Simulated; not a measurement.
# TiHg: the effect of functional

The system is TiHg.

```
CELL_PARAMETERS angstrom
3.00900 0.00000 0.00000
0.00000 3.00900 0.00000
0.00000 0.00000 4.04100
ATOMIC_POSITIONS crystal
Hg 0.00000 0.00000 0.00000
Ti 0.50000 0.50000 0.50000
```

Alike in all runs:

* Program: an electronic-structure code
* Task: band structure
* Potentials or basis: built-in PAW
* k mesh: 5 × 5 × 4
* Occupations: fermi-dirac, width 0.05 eV
* Spin: no spin polarisation

| functional | cutoff | pressure (GPa) |
| --- | --- | --- |
| LDA | 420 eV (not typed: the program's choice for these potentials) | -6.7 |
| PBEsol | 420 eV (not typed: the program's choice for these potentials) | -2.9 |
| r2SCAN | 500 eV (not typed: the program's choice for these potentials) | ? |

Q: What does the run with functional r2SCAN give?

A: Pressure 0.0 GPa.

Caveats: all runs use coarse meshes; the PAW data sets come from PBE, with cores solved anew for the run's functional, which leaves a small shift of forces and pressure.

Wall times with 2 atoms in the input: PBEsol band structure, 1.6 s; LDA band structure, 2.1 s; r2SCAN band structure, 3.2 s. They ran on 2 threads of Arm Neoverse V2. Each time covers all that its run computed. The hosts were shared, and the program was a development build.
